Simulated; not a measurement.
**CH2BNO2: one molecule under many settings**

Aim: run CH2BNO2 under a spread of inputs, and see what each costs and gives.

The runs use an electronic-structure code, Gaussian basis; the settings change from run to run.

## 1. The relaxed structure

The geometry comes from an earlier relaxation with PBE0-D4 in a triple-zeta def2 set; it is a stationary point, not always the lowest conformer.

SMILES `N#COBO`, 7 atoms, charge 0, spin multiplicity 1.

Atoms are counted from 1 here; the program's logs count them from 0.

Bond lengths: N1–C2 1.153 Å, C2–O3 1.283 Å, O3–B4 1.397 Å, B4–O5 1.337 Å, B4–H6 1.192 Å, O5–H7 0.959 Å. Angles: N1–C2–O3 177.4°, C2–O3–B4 121.6°, O3–B4–O5 114.1°, O3–B4–H6 120.0°, O5–B4–H6 125.9°, B4–O5–H7 113.8°.

## 2. revPBE0/cc-pVTZ

This run has unrestricted orbitals.

The input, in.yaml:

```yaml
crystal:
  periodic: [false, false, false]
  atoms:
    - {symbol: N, position_ang: [0.819473, -2.014970, 1.849769]}
    - {symbol: C, position_ang: [0.413938, -1.473324, 0.916569]}
    - {symbol: O, position_ang: [-0.047788, -0.922962, -0.146580]}
    - {symbol: B, position_ang: [-0.112353, 0.465592, -0.282034]}
    - {symbol: O, position_ang: [-0.618201, 0.877241, -1.448680]}
    - {symbol: H, position_ang: [0.266840, 1.168724, 0.602666]}
    - {symbol: H, position_ang: [-0.660709, 1.831599, -1.537510]}
basis:
  gaussian: {orbitals: cc-pVTZ}
magnetization: {spin_polarized: true, initial_magnetization: 0}
hamiltonian: {xc: {name: revPBE0}}
output: {forces: true}
```

Started as:

```console
$ dft run in.yaml --threads 2 --pin off --events-out ev --progress --plain --max-ram 4352MiB
```

Output, cut to the lines that bear on the results:

```text
Functional definition: revPBE0
  name "revPBE0"
  cite "Zhang & Yang, Phys. Rev. Lett. 80, 890 (1998) doi:10.1103/PhysRevLett.80.890"
  cite "Adamo & Barone, J. Chem. Phys. 110, 6158 (1999) doi:10.1063/1.478522"
  cite "Perdew, Burke & Ernzerhof, Phys. Rev. Lett. 77, 3865 (1996) doi:10.1103/PhysRevLett.77.3865"
[...]
1017 factors; their error is unknown
[...]
mean field -7330.19643226 eV, -269.3797502999 hartree, gradient 4.5e-5 eV, S^2 0.000000; 0 other end points of the search recorded, 0 dependent functions left out
[...]
reference -7330.19646224 eV, -269.3797514016 hartree; 18, 18 occupied and 160, 160 virtual orbitals, 1017 factors
Total energy: -7330.19646224 eV, -269.3797514016 hartree
Atom 0 at     0.819473    -2.014970     1.849769 Å, force     0.098887    -0.142560     0.227397 eV/Å
Atom 1 at     0.413938    -1.473324     0.916569 Å, force    -0.007165     0.018074    -0.016315 eV/Å
Atom 2 at    -0.047788    -0.922962    -0.146580 Å, force    -0.072351    -0.065956    -0.168098 eV/Å
Atom 3 at    -0.112353     0.465592    -0.282034 Å, force     0.066114     0.112767     0.154023 eV/Å
Atom 4 at    -0.618201     0.877241    -1.448680 Å, force    -0.090850     0.160505    -0.208687 eV/Å
Atom 5 at     0.266840     1.168724     0.602666 Å, force    -0.002835     0.004560    -0.006478 eV/Å
Atom 6 at    -0.660709     1.831599    -1.537510 Å, force     0.008200    -0.087389     0.018158 eV/Å
Dipole moment:    -0.231862     0.882928    -0.527788 e Å
```

Run time: 4.9 s. Hardware: 2 threads of Arm Neoverse V1, shared host; peak memory 0.4 GiB.

Largest force 0.286 eV/Å, dipole 5.06 D, ⟨S²⟩ 0.000.

## 3. CAM-B3LYP/def2-SVPD

Set apart from the defaults: coordinates scaled by 1.12, D3(BJ) with three-body dispersion, relativity set to scalar, the search for lower states set to off.

The input, in.yaml:

```yaml
crystal:
  periodic: [false, false, false]
  atoms:
    - {symbol: N, position_ang: [0.917810, -2.256767, 2.071742]}
    - {symbol: C, position_ang: [0.463611, -1.650123, 1.026557]}
    - {symbol: O, position_ang: [-0.053523, -1.033717, -0.164170]}
    - {symbol: B, position_ang: [-0.125836, 0.521464, -0.315878]}
    - {symbol: O, position_ang: [-0.692385, 0.982510, -1.622522]}
    - {symbol: H, position_ang: [0.298860, 1.308971, 0.674986]}
    - {symbol: H, position_ang: [-0.739994, 2.051390, -1.722011]}
basis:
  gaussian: {orbitals: def2-SVPD}
hamiltonian: {xc: {name: CAM-B3LYP}, dispersion: d3bjatm, pseudopotentials: {relativity: scalar}}
scf: {lower_state_search: off}
```

Same command.

Output, cut to the lines that bear on the results:

```text
Functional definition: CAM-B3LYP
  name "CAM-B3LYP"
  cite "Yanai, Tew & Handy, Chem. Phys. Lett. 393, 51 (2004) doi:10.1016/j.cplett.2004.06.011"
  cite "Iikura, Tsuneda, Yanai & Hirao, J. Chem. Phys. 115, 3540 (2001) doi:10.1063/1.1383587"
  cite "Becke, Phys. Rev. A 38, 3098 (1988) doi:10.1103/PhysRevA.38.3098"
  cite "Lee, Yang & Parr, Phys. Rev. B 37, 785 (1988) doi:10.1103/PhysRevB.37.785"
  cite "Vosko, Wilk & Nusair, Can. J. Phys. 58, 1200 (1980) doi:10.1139/p80-159"
[...]
  # Exact exchange under (alpha + beta erf(omega r))/r, Becke's under what is left of 1/r.
[...]
1001 factors; their error is unknown
394 factors; integrals over basis functions are off by at most 2.1e-5 eV
[...]
mean field -7324.41819562 eV, -269.1674040202 hartree, gradient 8.6e-6 eV, S^2 0.000000; 0 other end points of the search recorded, 0 dependent functions left out
reference -7324.41832630 eV, -269.1674088223 hartree; 18, 18 occupied and 104, 104 virtual orbitals, 1001 factors
Total energy: -7324.49171270 eV, -269.1701057229 hartree
Relativity: scalar
Checks for a lower state left out: stability, starts, cluster_reference, orbital_swaps, neighbouring_geometries, increment
```

Wall time 1.4 s (2 threads of Arm Neoverse V1, shared host).

## 4. MP2/6-31++G**

The input, in.yaml:

```yaml
crystal:
  periodic: [false, false, false]
  atoms:
    - {symbol: N, position_ang: [0.819473, -2.014970, 1.849769]}
    - {symbol: C, position_ang: [0.413938, -1.473324, 0.916569]}
    - {symbol: O, position_ang: [-0.047788, -0.922962, -0.146580]}
    - {symbol: B, position_ang: [-0.112353, 0.465592, -0.282034]}
    - {symbol: O, position_ang: [-0.618201, 0.877241, -1.448680]}
    - {symbol: H, position_ang: [0.266840, 1.168724, 0.602666]}
    - {symbol: H, position_ang: [-0.660709, 1.831599, -1.537510]}
basis:
  gaussian: {orbitals: "6-31++G**"}
hamiltonian: {xc: {name: HF}}
correlation: {method: mp2}
```

Same command.

Output:

```text
Functional definition: HF
  name "HF"
  cite "Fock, Z. Phys. 61, 126 (1930) doi:10.1007/BF01340294"
  parent pbe
  exchange = exact_x
  correlation = 0
950 factors; integrals over basis functions are off by at most 1.2e-3 eV
mean field evaluation 1: about -7286.9561 eV, gradient 4.8e1 eV
mean field evaluation 2: about -7287.0482 eV, gradient 4.8e1 eV
mean field evaluation 4: about -7291.8454 eV, gradient 5.3e0 eV
mean field evaluation 8: about -7291.9530 eV, gradient 5.2e-1 eV
mean field -7291.95441549 eV, -267.9743821051 hartree, gradient 1.0e-6 eV, S^2 0.000000; 0 other end points of the search recorded, 0 dependent functions left out
5 core orbitals not correlated: weight in the atoms' cores, before any rotation towards them, 1.000 or more for the frozen orbitals, at most 0.000 for the correlated occupied ones
reference -7291.95441549 eV, -267.9743821051 hartree; 13, 13 occupied and 89, 89 virtual orbitals, 950 factors
second order -19.70667983 eV of doubles, -0.00000000 eV of singles
Total energy: -7311.66109532 eV, -268.6985892311 hartree
```

It took 0.9 s on 2 threads of Arm Neoverse V1, shared host.

## 5. rPW86-PBE/6-31++G**

This run has atoms shaken by 0.08 Å, a grid of angular degree 23, rVV10 dispersion, the search for lower states set to off.

The input, in.yaml:

```yaml
crystal:
  periodic: [false, false, false]
  atoms:
    - {symbol: N, position_ang: [0.822863, -1.826904, 1.870274]}
    - {symbol: C, position_ang: [0.477116, -1.422071, 0.960696]}
    - {symbol: O, position_ang: [-0.070470, -0.982604, -0.178356]}
    - {symbol: B, position_ang: [-0.121229, 0.324223, -0.293081]}
    - {symbol: O, position_ang: [-0.542333, 0.910508, -1.367927]}
    - {symbol: H, position_ang: [0.400134, 1.192510, 0.683635]}
    - {symbol: H, position_ang: [-0.682793, 1.761554, -1.648213]}
basis:
  gaussian: {orbitals: "6-31++G**", final_grid: {core_spheres: 8, valence_spheres: 7, degree: 23}}
hamiltonian: {xc: {name: rPW86-PBE}, dispersion: rvv10}
scf: {lower_state_search: off}
```

Same command.

Output, cut to the lines that bear on the results:

```text
Functional definition: rPW86-PBE+rVV10
  name "rPW86-PBE+rVV10"
  cite "Murray, Lee & Langreth, J. Chem. Theory Comput. 5, 2754 (2009) doi:10.1021/ct900365q"
  cite "Perdew, Burke & Ernzerhof, Phys. Rev. Lett. 77, 3865 (1996) doi:10.1103/PhysRevLett.77.3865"
  cite "Vydrov & Van Voorhis, J. Chem. Phys. 133, 244103 (2010) doi:10.1063/1.3521275"
  cite "Sabatini, Gorni & de Gironcoli, Phys. Rev. B 87, 041108(R) (2013) doi:10.1103/PhysRevB.87.041108"
  parent "pbe"
[...]
991 factors; their error is unknown
[...]
mean field -7340.21790538 eV, -269.7480326445 hartree, gradient 3.2e-6 eV, S^2 0.000000; 0 other end points of the search recorded, 0 dependent functions left out
reference -7340.21805272 eV, -269.7480380589 hartree; 18, 18 occupied and 89, 89 virtual orbitals, 991 factors
Total energy: -7340.21805272 eV, -269.7480380589 hartree
Checks for a lower state left out: stability, starts, cluster_reference, orbital_swaps, neighbouring_geometries, increment
```

Wall time 1.4 s (2 threads of Arm Neoverse V1, shared host).

## 6. B2PLYP/def2-TZVPP

This run has finite nuclei.

The input, in.yaml:

```yaml
crystal:
  periodic: [false, false, false]
  atoms:
    - {symbol: N, position_ang: [0.819473, -2.014970, 1.849769]}
    - {symbol: C, position_ang: [0.413938, -1.473324, 0.916569]}
    - {symbol: O, position_ang: [-0.047788, -0.922962, -0.146580]}
    - {symbol: B, position_ang: [-0.112353, 0.465592, -0.282034]}
    - {symbol: O, position_ang: [-0.618201, 0.877241, -1.448680]}
    - {symbol: H, position_ang: [0.266840, 1.168724, 0.602666]}
    - {symbol: H, position_ang: [-0.660709, 1.831599, -1.537510]}
basis:
  gaussian: {orbitals: def2-TZVPP, nuclear_model: gaussian}
hamiltonian: {xc: {name: B2PLYP}}
output: {forces: true}
```

The command is unchanged.

Output, cut to the lines that bear on the results:

```text
Functional definition: B2PLYP
  name "B2PLYP"
  cite "Grimme, J. Chem. Phys. 124, 034108 (2006) doi:10.1063/1.2148954"
  cite "Becke, Phys. Rev. A 38, 3098 (1988) doi:10.1103/PhysRevA.38.3098"
  cite "Lee, Yang & Parr, Phys. Rev. B 37, 785 (1988) doi:10.1103/PhysRevB.37.785"
[...]
1160 factors; integrals over basis functions are off by at most 6.8e-4 eV
[...]
mean field -7321.16290270 eV, -269.0477742118 hartree, gradient 2.6e-6 eV, S^2 0.000000; 0 other end points of the search recorded, 0 dependent functions left out
5 core orbitals not correlated: weight in the atoms' cores, before any rotation towards them, 1.000 or more for the frozen orbitals, at most 0.000 for the correlated occupied ones
reference -7321.16304698 eV, -269.0477795140 hartree; 13, 13 occupied and 165, 165 virtual orbitals, 1160 factors
second order -29.73693646 eV of doubles, -0.00000000 eV of singles
[...]
Total energy: -7329.19201982 eV, -269.3428388238 hartree
Atom 0 at     0.819473    -2.014970     1.849769 Å, force     0.321730    -0.434389     0.740256 eV/Å
Atom 1 at     0.413938    -1.473324     0.916569 Å, force    -0.158191     0.220946    -0.363847 eV/Å
Atom 2 at    -0.047788    -0.922962    -0.146580 Å, force    -0.143387     0.060462    -0.331238 eV/Å
Atom 3 at    -0.112353     0.465592    -0.282034 Å, force     0.123179     0.148317     0.286456 eV/Å
Atom 4 at    -0.618201     0.877241    -1.448680 Å, force    -0.082587     0.131373    -0.189852 eV/Å
Atom 5 at     0.266840     1.168724     0.602666 Å, force    -0.055972    -0.097634    -0.130489 eV/Å
Atom 6 at    -0.660709     1.831599    -1.537510 Å, force    -0.004773    -0.029075    -0.011285 eV/Å
Dipole moment:    -0.225530     0.890057    -0.513061 e Å
```

It took 13 s on 2 threads of Arm Neoverse V1, shared host; peak memory 0.57 GiB.

Largest force 0.917 eV/Å, dipole 5.05 D.

## 7. wB97X/6-31G

Set apart from the defaults: high accuracy.

in.yaml, as its differences from that of step 6:

```diff
@@ -11,4 +11,4 @@
 basis:
-  gaussian: {orbitals: def2-TZVPP, nuclear_model: gaussian}
-hamiltonian: {xc: {name: B2PLYP}}
-output: {forces: true}
+  gaussian: {orbitals: 6-31G}
+hamiltonian: {xc: {name: wB97X}}
+accuracy: high
```

Same command.

Output, cut to the lines that bear on the results:

```text
Functional definition: wB97X
  name "wB97X"
  cite "Chai & Head-Gordon, J. Chem. Phys. 128, 084106 (2008) doi:10.1063/1.2834918"
  cite "Becke, J. Chem. Phys. 107, 8554 (1997) doi:10.1063/1.475007"
[...]
  # The coefficients of nought are those of the uniform gas.
[...]
      + exact_x_lr(omega)
[...]
      + integral(e_c_pw_opposite_spin*poly(b97_u_opposite, 1, cos1, cos2, cos3, cos4))
1170 factors; integrals over basis functions are off by at most 3.2e-9 eV
294 factors; integrals over basis functions are off by at most 1.5e-9 eV
[...]
mean field -7326.03661211 eV, -269.2268797292 hartree, gradient 3.0e-8 eV, S^2 0.000000; 0 other end points of the search recorded, 0 dependent functions left out
reference -7326.03661025 eV, -269.2268796606 hartree; 18, 18 occupied and 31, 31 virtual orbitals, 1170 factors
Total energy: -7326.03661025 eV, -269.2268796606 hartree
```

Run time: 8 s. Hardware: 2 threads of Arm Neoverse V1, shared host; peak memory 0.32 GiB.

## 8. revPBE0/def2-SVPD

in.yaml, as its differences from that of step 7:

```diff
@@ -11,4 +11,4 @@
 basis:
-  gaussian: {orbitals: 6-31G}
-hamiltonian: {xc: {name: wB97X}}
-accuracy: high
+  gaussian: {orbitals: def2-SVPD}
+hamiltonian: {xc: {name: revPBE0}}
+output: {forces: true}
```

Same command.

Output, cut to the lines that bear on the results:

```text
Functional definition: revPBE0
  name "revPBE0"
  cite "Zhang & Yang, Phys. Rev. Lett. 80, 890 (1998) doi:10.1103/PhysRevLett.80.890"
  cite "Adamo & Barone, J. Chem. Phys. 110, 6158 (1999) doi:10.1063/1.478522"
  cite "Perdew, Burke & Ernzerhof, Phys. Rev. Lett. 77, 3865 (1996) doi:10.1103/PhysRevLett.77.3865"
[...]
1001 factors; their error is unknown
[...]
mean field -7322.46366838 eV, -269.0955764689 hartree, gradient 2.0e-5 eV, S^2 0.000000; 0 other end points of the search recorded, 0 dependent functions left out
[...]
reference -7322.46371402 eV, -269.0955781460 hartree; 18, 18 occupied and 104, 104 virtual orbitals, 1001 factors
Total energy: -7322.46371402 eV, -269.0955781460 hartree
Atom 0 at     0.819473    -2.014970     1.849769 Å, force     0.347346    -0.461473     0.799271 eV/Å
Atom 1 at     0.413938    -1.473324     0.916569 Å, force    -0.256239     0.249850    -0.590489 eV/Å
Atom 2 at    -0.047788    -0.922962    -0.146580 Å, force    -0.041195    -0.023302    -0.095553 eV/Å
Atom 3 at    -0.112353     0.465592    -0.282034 Å, force    -0.021922    -0.055347    -0.051423 eV/Å
Atom 4 at    -0.618201     0.877241    -1.448680 Å, force    -0.067740     0.118204    -0.155628 eV/Å
Atom 5 at     0.266840     1.168724     0.602666 Å, force     0.064101     0.140701     0.149810 eV/Å
Atom 6 at    -0.660709     1.831599    -1.537510 Å, force    -0.024351     0.031367    -0.055989 eV/Å
Dipole moment:    -0.225235     0.885122    -0.512428 e Å
```

Wall time 2.2 s (2 threads of Arm Neoverse V1, shared host).

Largest force 0.986 eV/Å, dipole 5.03 D.

## 9. B3LYP5/aug-pcseg-2

Options: multiplicity 3, restricted open-shell orbitals, a grid of angular degree 23.

in.yaml, as its differences from that of step 8:

```diff
@@ -11,4 +11,4 @@
 basis:
-  gaussian: {orbitals: def2-SVPD}
-hamiltonian: {xc: {name: revPBE0}}
-output: {forces: true}
+  gaussian: {orbitals: aug-pcseg-2, final_grid: {core_spheres: 8, valence_spheres: 7, degree: 23}}
+magnetization: {spin_polarized: false, initial_magnetization: 2}
+hamiltonian: {xc: {name: B3LYP5}}
```

The command is unchanged.

Output, cut to the lines that bear on the results:

```text
Functional definition: B3LYP5
  name "B3LYP5"
  cite "Stephens, Devlin, Chabalowski & Frisch, J. Phys. Chem. 98, 11623 (1994) doi:10.1021/j100096a001"
  cite "Becke, Phys. Rev. A 38, 3098 (1988) doi:10.1103/PhysRevA.38.3098"
  cite "Lee, Yang & Parr, Phys. Rev. B 37, 785 (1988) doi:10.1103/PhysRevB.37.785"
  cite "Vosko, Wilk & Nusair, Can. J. Phys. 58, 1200 (1980) doi:10.1139/p80-159"
[...]
1092 factors; their error is unknown
[...]
mean field -7324.02726499 eV, -269.1530375843 hartree, gradient 1.1e-5 eV, S^2 2.000000; 9 other end points of the search recorded, 0 dependent functions left out
reference -7324.02758912 eV, -269.1530494959 hartree; 19, 17 occupied and 257, 259 virtual orbitals, 1092 factors
Total energy: -7324.02758912 eV, -269.1530494959 hartree
```

Wall time 58 s (2 threads of Arm Neoverse V1, shared host); peak memory 1.2 GiB.

## 10. wB97X-V/def2-SVPD

in.yaml, as its differences from that of step 9:

```diff
@@ -11,4 +11,4 @@
 basis:
-  gaussian: {orbitals: aug-pcseg-2, final_grid: {core_spheres: 8, valence_spheres: 7, degree: 23}}
-magnetization: {spin_polarized: false, initial_magnetization: 2}
-hamiltonian: {xc: {name: B3LYP5}}
+  gaussian: {orbitals: def2-SVPD}
+hamiltonian: {xc: {name: wB97X-V}}
+output: {forces: true}
```

The command is unchanged.

Output, cut to the lines that bear on the results:

```text
Functional definition: wB97X-V
  name "wB97X-V"
  cite "Mardirossian & Head-Gordon, Phys. Chem. Chem. Phys. 16, 9904 (2014) doi:10.1039/C3CP54374A"
  cite "Becke, J. Chem. Phys. 107, 8554 (1997) doi:10.1063/1.475007"
  cite "Vydrov & Van Voorhis, J. Chem. Phys. 133, 244103 (2010) doi:10.1063/1.3521275"
[...]
      + integral(e_c_pw_opposite_spin*poly(b97_u_opposite, cos0, cos1)) + vv10(b, c)
1001 factors; their error is unknown
374 factors; integrals over basis functions are off by at most 1.3e-5 eV
[...]
mean field -7323.75097330 eV, -269.1428840522 hartree, gradient 2.0e-5 eV, S^2 0.000000; 0 other end points of the search recorded, 0 dependent functions left out
[...]
reference -7323.75097094 eV, -269.1428839653 hartree; 18, 18 occupied and 104, 104 virtual orbitals, 1001 factors
Total energy: -7323.75097094 eV, -269.1428839653 hartree
Atom 0 at     0.819473    -2.014970     1.849769 Å, force     0.247551    -0.301926     0.569889 eV/Å
Atom 1 at     0.413938    -1.473324     0.916569 Å, force    -0.055141    -0.018554    -0.127733 eV/Å
Atom 2 at    -0.047788    -0.922962    -0.146580 Å, force    -0.148148     0.051980    -0.342344 eV/Å
Atom 3 at    -0.112353     0.465592    -0.282034 Å, force    -0.002167    -0.073347    -0.005879 eV/Å
Atom 4 at    -0.618201     0.877241    -1.448680 Å, force    -0.079177     0.055161    -0.182729 eV/Å
Atom 5 at     0.266840     1.168724     0.602666 Å, force     0.075489     0.150335     0.176266 eV/Å
Atom 6 at    -0.660709     1.831599    -1.537510 Å, force    -0.038407     0.136351    -0.087470 eV/Å
Dipole moment:    -0.223171     0.895169    -0.507551 e Å
```

Wall time 7 s (2 threads of Arm Neoverse V1, shared host); peak memory 0.29 GiB.

Largest force 0.691 eV/Å, dipole 5.06 D.

## 11. The runs in one table

```
              level  charge  multiplicity  geometry  functions  energy (eV)   time
    revPBE0/cc-pVTZ       0             1   relaxed        178    -7330.196  4.9 s
CAM-B3LYP/def2-SVPD       0             1    scaled        122    -7324.492  1.4 s
      MP2/6-31++G**       0             1   relaxed        107    -7311.661  0.9 s
rPW86-PBE/6-31++G**       0             1    shaken        107    -7340.218  1.4 s
  B2PLYP/def2-TZVPP       0             1   relaxed        183    -7329.192   13 s
        wB97X/6-31G       0             1   relaxed         49    -7326.037    8 s
  revPBE0/def2-SVPD       0             1   relaxed        122    -7322.464  2.2 s
 B3LYP5/aug-pcseg-2       0             3   relaxed        276    -7324.028   58 s
  wB97X-V/def2-SVPD       0             1   relaxed        122    -7323.751    7 s
```

## 12. Outcome

| quantity | value |
| --- | --- |
| runs | 9 |
| quickest | MP2/6-31++G**, 0.9 s |
| slowest | B3LYP5/aug-pcseg-2, 58 s |
| spread of total energies, same state and geometry | 18.5 eV |
| dipole, same state and geometry | 5.03 to 5.06 D |

Run time spans a factor of 64, from MP2/6-31++G** to B3LYP5/aug-pcseg-2. The jobs differ in tasks and options as well as level. Total energies at one charge and spin differ by 19 eV between levels, so only differences within one level mean anything. At the PBE0-D4/def2-TZVP geometry and in the same state, runs without warnings or point charges leave forces up to 0.99 eV/Å (revPBE0/def2-SVPD). At that geometry and state the dipole changes by 1 % between the lowest and highest value.
